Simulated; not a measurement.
**CH6NPSi: a spread of methods and bases**

How do the results and run time of CH6NPSi respond when the settings are drawn wide?

Method: the settings change from run to run; program: unnamed code, Gaussian basis.

### Step 1. The relaxed structure

The geometry comes from an earlier relaxation with PBE0-D4 in a triple-zeta def2 set; it is a stationary point, not always the lowest conformer.

SMILES `C[SiH]1NP1`, 10 atoms, charge 0, spin multiplicity 1.

Atoms are counted from 1 here; the program's logs count them from 0.

Bond lengths: C1–Si2 1.855 Å, C1–H5 1.093 Å, C1–H6 1.091 Å, C1–H7 1.092 Å, Si2–N3 1.721 Å, Si2–P4 2.182 Å, Si2–H8 1.484 Å, N3–P4 1.793 Å, N3–H9 1.007 Å, P4–H10 1.429 Å. Angles: Si2–C1–H5 110.4°, Si2–C1–H6 110.0°, Si2–C1–H7 110.8°, H5–C1–H6 108.7°, H5–C1–H7 108.1°, H6–C1–H7 108.8°, C1–Si2–N3 116.7°, C1–Si2–P4 126.4°, C1–Si2–H8 113.1°, N3–Si2–P4 53.1°, N3–Si2–H8 118.1°, P4–Si2–H8 116.2°, Si2–N3–P4 76.8°, Si2–N3–H9 129.8°, P4–N3–H9 117.2°, Si2–P4–N3 50.1°, Si2–P4–H10 98.1°, N3–P4–H10 97.2°.

Geometry (Å):

```xyz
10

C    -1.2343    0.4808   -0.7532
Si    0.1142   -0.6430   -0.1547
N     0.7601   -0.3110    1.4053
P     2.1651   -0.0679    0.3188
H    -2.2005    0.1659   -0.3496
H    -1.0378    1.5043   -0.4303
H    -1.2991    0.4611   -1.8436
H    -0.0962   -2.0617   -0.5375
H     0.8892   -0.9243    2.1940
H     2.0223    1.3444    0.1535
```

### Step 2. wB97X/def2-SVP

Set apart from the defaults: charge -1, multiplicity 2, high accuracy.

Input file in.yaml:

```yaml
crystal:
  periodic: [false, false, false]
  atoms:
    - {symbol: C, position_ang: [-1.234253, 0.480799, -0.753178]}
    - {symbol: Si, position_ang: [0.114211, -0.642961, -0.154690]}
    - {symbol: N, position_ang: [0.760135, -0.310964, 1.405256]}
    - {symbol: P, position_ang: [2.165148, -0.067917, 0.318777]}
    - {symbol: H, position_ang: [-2.200484, 0.165865, -0.349558]}
    - {symbol: H, position_ang: [-1.037764, 1.504347, -0.430343]}
    - {symbol: H, position_ang: [-1.299092, 0.461057, -1.843559]}
    - {symbol: H, position_ang: [-0.096219, -2.061662, -0.537452]}
    - {symbol: H, position_ang: [0.889166, -0.924280, 2.194023]}
    - {symbol: H, position_ang: [2.022251, 1.344417, 0.153523]}
basis:
  gaussian: {orbitals: def2-SVP}
total_charge: -1
magnetization: {spin_polarized: true, initial_magnetization: 1}
hamiltonian: {xc: {name: wB97X}}
accuracy: high
```

Launch:

```
$ dft run in.yaml --threads 2 --pin off --events-out ev --progress --plain --max-ram 4352MiB
```

Standard output:

```text
Functional definition: wB97X
  name "wB97X"
  cite "Chai & Head-Gordon, J. Chem. Phys. 128, 084106 (2008) doi:10.1063/1.2834918"
  cite "Becke, J. Chem. Phys. 107, 8554 (1997) doi:10.1063/1.475007"
  parameter omega = 0.3/bohr
  parameter cx = 0.157706
  parameter cx1 = 0.726479
  parameter cx2 = 1.04760
  parameter cx3 = -5.70635
  parameter cx4 = 13.2794
  parameter css1 = -4.33879
  parameter css2 = 18.2308
  parameter css3 = -31.7430
  parameter css4 = 17.2901
  parameter cos1 = 2.37031
  parameter cos2 = -11.3995
  parameter cos3 = 6.58405
  parameter cos4 = -3.78132
  # The coefficients of nought are those of the uniform gas.
  exchange = spin_sum(e_x_unif_sr(omega)*poly(b97_u_x, 1 - cx, cx1, cx2, cx3, cx4)) + cx*exact_x_sr(omega)
      + exact_x_lr(omega)
  correlation = spin_sum(e_c_pw_same_spin*poly(b97_u_same, 1, css1, css2, css3, css4))
      + integral(e_c_pw_opposite_spin*poly(b97_u_opposite, 1, cos1, cos2, cos3, cos4))
2158 factors; integrals over basis functions are off by at most 3.8e-9 eV
403 factors; integrals over basis functions are off by at most 2.2e-9 eV
mean field evaluation 1: about -19777.7375 eV, gradient 2.1e1 eV
mean field evaluation 2: about -19778.3393 eV, gradient 2.0e1 eV
mean field evaluation 4: about -19780.1108 eV, gradient 1.2e0 eV
mean field evaluation 8: about -19780.3686 eV, gradient 4.9e-1 eV
mean field evaluation 16: about -19780.4973 eV, gradient 1.1e-1 eV
mean field evaluation 32: about -19780.5016 eV, gradient 2.0e-4 eV
mean field -19780.50160674 eV, -726.9200263423 hartree, gradient 9.1e-8 eV, S^2 0.762713; 4 other end points of the search recorded, 0 dependent functions left out
reference -19780.50160384 eV, -726.9200262357 hartree; 25, 24 occupied and 69, 70 virtual orbitals, 2158 factors
Total energy: -19780.50160384 eV, -726.9200262357 hartree
```

Wall time 1.8 min (2 threads of Arm Neoverse N1, shared host); peak memory 1 GiB.

⟨S²⟩ 0.763.

### Step 3. revPBE0/aug-pcseg-2

Options: atoms shaken by 0.03 Å, finite nuclei, D4 dispersion.

Input file in.yaml:

```yaml
crystal:
  periodic: [false, false, false]
  atoms:
    - {symbol: C, position_ang: [-1.214502, 0.448582, -0.717825]}
    - {symbol: Si, position_ang: [0.157420, -0.623630, -0.149913]}
    - {symbol: N, position_ang: [0.755710, -0.304242, 1.403681]}
    - {symbol: P, position_ang: [2.170034, -0.030631, 0.283759]}
    - {symbol: H, position_ang: [-2.237807, 0.193253, -0.351727]}
    - {symbol: H, position_ang: [-1.108842, 1.475125, -0.493444]}
    - {symbol: H, position_ang: [-1.255973, 0.473773, -1.795363]}
    - {symbol: H, position_ang: [-0.084573, -2.045225, -0.548088]}
    - {symbol: H, position_ang: [0.869301, -0.903011, 2.208900]}
    - {symbol: H, position_ang: [2.054781, 1.380733, 0.137200]}
basis:
  gaussian: {orbitals: aug-pcseg-2, nuclear_model: gaussian}
hamiltonian: {xc: {name: revPBE0}, dispersion: d4}
output: {forces: true}
```

The command is unchanged.

Standard output, shortened:

```text
Functional definition: revPBE0
  name "revPBE0"
  cite "Zhang & Yang, Phys. Rev. Lett. 80, 890 (1998) doi:10.1103/PhysRevLett.80.890"
  cite "Adamo & Barone, J. Chem. Phys. 110, 6158 (1999) doi:10.1063/1.478522"
  cite "Perdew, Burke & Ernzerhof, Phys. Rev. Lett. 77, 3865 (1996) doi:10.1103/PhysRevLett.77.3865"
[...]
1437 factors; their error is unknown
[...]
mean field -19788.81753577 eV, -727.2256310974 hartree, gradient 3.2e-5 eV, S^2 0.000000; 0 other end points of the search recorded, 0 dependent functions left out
[...]
reference -19788.81759973 eV, -727.2256334477 hartree; 24, 24 occupied and 306, 306 virtual orbitals, 1437 factors
Total energy: -19789.36084022 eV, -727.2455971674 hartree
Atom 0 at    -1.214502     0.448582    -0.717825 Å, force    -1.361706    -0.301780    -0.253508 eV/Å
Atom 1 at     0.157420    -0.623630    -0.149913 Å, force    -0.957881    -0.647605    -0.356940 eV/Å
Atom 2 at     0.755710    -0.304242     1.403681 Å, force     0.518620     0.150150     0.342807 eV/Å
Atom 3 at     2.170034    -0.030631     0.283759 Å, force     0.442863    -0.135245     0.495446 eV/Å
Atom 4 at    -2.237807     0.193253    -0.351727 Å, force     0.777298    -0.247918    -0.189520 eV/Å
Atom 5 at    -1.108842     1.475125    -0.493444 Å, force     0.520397     1.241661     0.721957 eV/Å
Atom 6 at    -1.255973     0.473773    -1.795363 Å, force    -0.115114    -0.412141    -0.642541 eV/Å
Atom 7 at    -0.084573    -2.045225    -0.548088 Å, force     0.135826     0.146051     0.013876 eV/Å
Atom 8 at     0.869301    -0.903011     2.208900 Å, force     0.171169     0.108134    -0.161843 eV/Å
Atom 9 at     2.054781     1.380733     0.137200 Å, force    -0.131471     0.098692     0.030267 eV/Å
Dipole moment:    -0.305623    -0.012461    -0.074477 e Å
```

It took 25 s on 2 threads of Arm Neoverse N1, shared host; peak memory 1.2 GiB.

Largest force 1.528 eV/Å, dipole 1.51 D.

### Step 4. LC-wPBE/aug-cc-pVTZ

Options: multiplicity 3.

Input file in.yaml:

```yaml
crystal:
  periodic: [false, false, false]
  atoms:
    - {symbol: C, position_ang: [-1.234253, 0.480799, -0.753178]}
    - {symbol: Si, position_ang: [0.114211, -0.642961, -0.154690]}
    - {symbol: N, position_ang: [0.760135, -0.310964, 1.405256]}
    - {symbol: P, position_ang: [2.165148, -0.067917, 0.318777]}
    - {symbol: H, position_ang: [-2.200484, 0.165865, -0.349558]}
    - {symbol: H, position_ang: [-1.037764, 1.504347, -0.430343]}
    - {symbol: H, position_ang: [-1.299092, 0.461057, -1.843559]}
    - {symbol: H, position_ang: [-0.096219, -2.061662, -0.537452]}
    - {symbol: H, position_ang: [0.889166, -0.924280, 2.194023]}
    - {symbol: H, position_ang: [2.022251, 1.344417, 0.153523]}
basis:
  gaussian: {orbitals: aug-cc-pVTZ}
magnetization: {spin_polarized: true, initial_magnetization: 2}
hamiltonian: {xc: {name: LC-wPBE}}
output: {forces: true}
```

Launched as before.

Standard output, shortened:

```text
Functional definition: LC-wPBE
  name "LC-wPBE"
  cite "Vydrov & Scuseria, J. Chem. Phys. 125, 234109 (2006) doi:10.1063/1.2409292"
  cite "Heyd & Scuseria, J. Chem. Phys. 120, 7274 (2004) doi:10.1063/1.1668634"
  cite "Ernzerhof & Perdew, J. Chem. Phys. 109, 3313 (1998) doi:10.1063/1.476928"
  cite "Perdew, Burke & Ernzerhof, Phys. Rev. Lett. 77, 3865 (1996) doi:10.1103/PhysRevLett.77.3865"
  parent pbe
[...]
1451 factors; their error is unknown
750 factors; integrals over basis functions are off by at most 3.8e-5 eV
[...]
mean field -19781.55618720 eV, -726.9587814591 hartree, gradient 1.2e-5 eV, S^2 2.010909; 4 other end points of the search recorded, 0 dependent functions left out
[...]
reference -19781.55618721 eV, -726.9587814597 hartree; 25, 23 occupied and 305, 307 virtual orbitals, 1451 factors
Total energy: -19781.55618721 eV, -726.9587814597 hartree
Atom 0 at    -1.234253     0.480799    -0.753178 Å, force    -0.395003     0.013968     0.128462 eV/Å
Atom 1 at     0.114211    -0.642961    -0.154690 Å, force    -4.202478    -1.332662    -1.163308 eV/Å
Atom 2 at     0.760135    -0.310964     1.405256 Å, force     0.385501     0.725403    -1.074573 eV/Å
Atom 3 at     2.165148    -0.067917     0.318777 Å, force     4.348856     1.505807     2.177158 eV/Å
Atom 4 at    -2.200484     0.165865    -0.349558 Å, force    -0.062348     0.117788    -0.014998 eV/Å
Atom 5 at    -1.037764     1.504347    -0.430343 Å, force    -0.027170    -0.064354    -0.021204 eV/Å
Atom 6 at    -1.299092     0.461057    -1.843559 Å, force     0.033356    -0.044074     0.107118 eV/Å
Atom 7 at    -0.096219    -2.061662    -0.537452 Å, force    -0.220482    -0.169982     0.191601 eV/Å
Atom 8 at     0.889166    -0.924280     2.194023 Å, force     0.052733    -0.512695    -0.229458 eV/Å
Atom 9 at     2.022251     1.344417     0.153523 Å, force     0.087036    -0.239198    -0.100798 eV/Å
Dipole moment:    -0.368628    -0.054170    -0.041368 e Å
```

Wall time 89 s (2 threads of Arm Neoverse N1, shared host); peak memory 1.4 GiB.

Largest force 5.091 eV/Å, dipole 1.80 D, ⟨S²⟩ 2.011.

### Step 5. revPBE0/pcseg-2

Options: unrestricted orbitals, D4 dispersion, the search for lower states set to off.

Edit in.yaml of step 4 so:

```diff
@@ -14,5 +14,6 @@
 basis:
-  gaussian: {orbitals: aug-cc-pVTZ}
-magnetization: {spin_polarized: true, initial_magnetization: 2}
-hamiltonian: {xc: {name: LC-wPBE}}
+  gaussian: {orbitals: pcseg-2}
+magnetization: {spin_polarized: true, initial_magnetization: 0}
+hamiltonian: {xc: {name: revPBE0}, dispersion: d4}
+scf: {lower_state_search: off}
 output: {forces: true}
```

Launched as before.

Standard output, shortened:

```text
Functional definition: revPBE0
  name "revPBE0"
  cite "Zhang & Yang, Phys. Rev. Lett. 80, 890 (1998) doi:10.1103/PhysRevLett.80.890"
  cite "Adamo & Barone, J. Chem. Phys. 110, 6158 (1999) doi:10.1063/1.478522"
  cite "Perdew, Burke & Ernzerhof, Phys. Rev. Lett. 77, 3865 (1996) doi:10.1103/PhysRevLett.77.3865"
[...]
1210 factors; their error is unknown
[...]
mean field -19788.90388591 eV, -727.2288044063 hartree, gradient 4.2e-6 eV, S^2 0.000000; 0 other end points of the search recorded, 0 dependent functions left out
[...]
reference -19788.90393462 eV, -727.2288061963 hartree; 24, 24 occupied and 188, 188 virtual orbitals, 1210 factors
Total energy: -19789.44542899 eV, -727.2487057476 hartree
Atom 0 at    -1.234253     0.480799    -0.753178 Å, force    -0.043103     0.048531    -0.026571 eV/Å
Atom 1 at     0.114211    -0.642961    -0.154690 Å, force    -0.019188    -0.066501    -0.019247 eV/Å
Atom 2 at     0.760135    -0.310964     1.405256 Å, force    -0.038894    -0.059859     0.106487 eV/Å
Atom 3 at     2.165148    -0.067917     0.318777 Å, force     0.098800     0.034533    -0.045727 eV/Å
Atom 4 at    -2.200484     0.165865    -0.349558 Å, force     0.009745     0.005046    -0.000836 eV/Å
Atom 5 at    -1.037764     1.504347    -0.430343 Å, force    -0.002730    -0.014166    -0.005005 eV/Å
Atom 6 at    -1.299092     0.461057    -1.843559 Å, force    -0.001097     0.005986     0.012163 eV/Å
Atom 7 at    -0.096219    -2.061662    -0.537452 Å, force     0.000134    -0.005507    -0.001921 eV/Å
Atom 8 at     0.889166    -0.924280     2.194023 Å, force    -0.012283     0.041031    -0.018994 eV/Å
Atom 9 at     2.022251     1.344417     0.153523 Å, force     0.008617     0.010907    -0.000348 eV/Å
Dipole moment:    -0.346550    -0.055779    -0.088878 e Å
Checks for a lower state left out: stability, starts, cluster_reference, orbital_swaps, neighbouring_geometries, increment
```

Wall time 10 s (2 threads of Arm Neoverse N1, shared host); peak memory 0.57 GiB.

Largest force 0.128 eV/Å, dipole 1.74 D, ⟨S²⟩ 0.000.

[end of part 1 of 2]
